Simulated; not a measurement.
# GaSiC (quartet): relaxing a cheap start

Where does this start of GaSiC (quartet) end when it is relaxed?

Program: an electronic-structure code, Gaussian basis. Level of theory: UKS PBE0/def2-TZVP. These are calculated values, not measurements.

### Step 1. Starting geometry

3 atoms, charge 0, spin multiplicity 4.

Atoms are counted from 1 here; the program's logs count them from 0.

Bond lengths: Ga1–C2 2.079 Å, Ga1–Si3 2.595 Å, C2–Si3 1.882 Å. Angles: C2–Ga1–Si3 45.9°, Ga1–C2–Si3 81.7°, Ga1–Si3–C2 52.5°.

The start was built by rule and, where that kept it together, relaxed with GFN2-xTB. Sticks and bond lists go by distance. No spin-orbit coupling is included. 

### Step 2. The run

in.yaml reads:

```yaml
crystal:
  periodic: [false, false, false]
  atoms:
    - {symbol: Ga, position_ang: [-0.821537, -0.165241, -0.001625]}
    - {symbol: C, position_ang: [0.622978, 1.330437, 0.011254]}
    - {symbol: Si, position_ang: [1.773071, -0.158744, -0.000779]}
basis:
  gaussian: {orbitals: def2-TZVP}
magnetization: {spin_polarized: true, initial_magnetization: 3}
hamiltonian: {xc: pbe0}
relax: {f_tol: 0.004, max_steps: 80}
```

Command:

```sh
$ dft run in.yaml --threads 1 --pin off --events-out ev --progress --plain --max-ram 2176MiB
```

Output, cut to the lines that bear on the results:

```text
Functional definition: PBE0
  name "PBE0"
  cite "Adamo & Barone, J. Chem. Phys. 110, 6158 (1999) doi:10.1063/1.478522"
  cite "Perdew, Burke & Ernzerhof, Phys. Rev. Lett. 77, 3865 (1996) doi:10.1103/PhysRevLett.77.3865"
  parent pbe
[...]
861 factors; their error is unknown
[...]
mean field -61275.98818751 eV, -2251.8510315346 hartree, gradient 8.8e-6 eV, S^2 3.779968; 4 other end points of the search recorded, 0 dependent functions left out
[...]
reference -61275.98821155 eV, -2251.8510324178 hartree; 27, 24 occupied and 89, 92 virtual orbitals, 861 factors
relax step   1: F+E_penalty+E_count = -61275.98818751 eV  Δ(F+E_penalty+E_count) = +0.000e0 eV  max|allowed force component| = 1.627e0 eV/Å  Δτ_max = 0.0000 Å  (93 SCF iters, accepted)
[...]
relax step   4: F+E_penalty+E_count = -61276.14942939 eV  Δ(F+E_penalty+E_count) = -1.048e-3 eV  max|allowed force component| = 1.085e-2 eV/Å  Δτ_max = 0.0055 Å  (49 SCF iters, accepted)
[...]
relax step   5: F+E_penalty+E_count = -61276.14943939 eV  Δ(F+E_penalty+E_count) = -1.000e-5 eV  max|allowed force component| = 1.322e-3 eV/Å  Δτ_max = 0.0008 Å  (37 SCF iters, accepted)
861 factors; their error is unknown
[...]
mean field -61276.14943939 eV, -2251.8569574318 hartree, gradient 1.2e-5 eV, S^2 3.773019; 3 other end points of the search recorded, 0 dependent functions left out
[...]
reference -61276.14946324 eV, -2251.8569583081 hartree; 27, 24 occupied and 89, 92 virtual orbitals, 861 factors
Total energy: -61276.14946324 eV, -2251.8569583081 hartree
Atom 0 at    -0.741215    -0.167450    -0.001619 Å, force     0.000736     0.000826     0.000007 eV/Å
Atom 1 at     0.639089     1.312839     0.011113 Å, force    -0.000416    -0.001322    -0.000011 eV/Å
Atom 2 at     1.676638    -0.138938    -0.000644 Å, force    -0.000321     0.000496     0.000004 eV/Å
Dipole moment:    -0.150038    -0.285333    -0.002419 e Å
```

It took 59 s on 1 thread of AMD EPYC 7R43, shared host; peak memory 0.43 GiB.

Energy and force along the way:

```tsv
step	energy from step 1 (eV)	largest force component (eV/Å)
1	0.0000	1.6271
2	-0.1310	0.9601
3	-0.1602	0.1551
4	-0.1612	0.0108
5	-0.1613	0.0013
```

Bonds that changed most:

```tsv
bond	before (Å)	after (Å)	change (Å)
Ga1–Si3	2.595	2.418	-0.177
C2–Si3	1.882	1.784	-0.097
Ga1–C2	2.079	2.024	-0.055
```

Mulliken charges at the end point, from the report:

```tsv
atom	value (e)
Ga1	0.17
C2	-0.20
Si3	0.03
```

At the end: Bond lengths: Ga1–C2 2.024 Å, Ga1–Si3 2.418 Å, C2–Si3 1.784 Å. Angles: C2–Ga1–Si3 46.3°, Ga1–C2–Si3 78.5°, Ga1–Si3–C2 55.1°.

### Step 3. What came out

```
                  quantity           value
                     steps               5
             energy gained        0.161 eV
shift from the start (rms)         0.075 Å
              total energy  -61276.1495 eV
             dipole moment          1.55 D
                      ⟨S²⟩           3.773
```

What this shows: The bonds of the start are those of the end. Ga1–Si3 went from 2.595 to 2.418 Å. No vibrations were run, so this is a stationary point, not a proven minimum, and this spin need not be the ground state's.
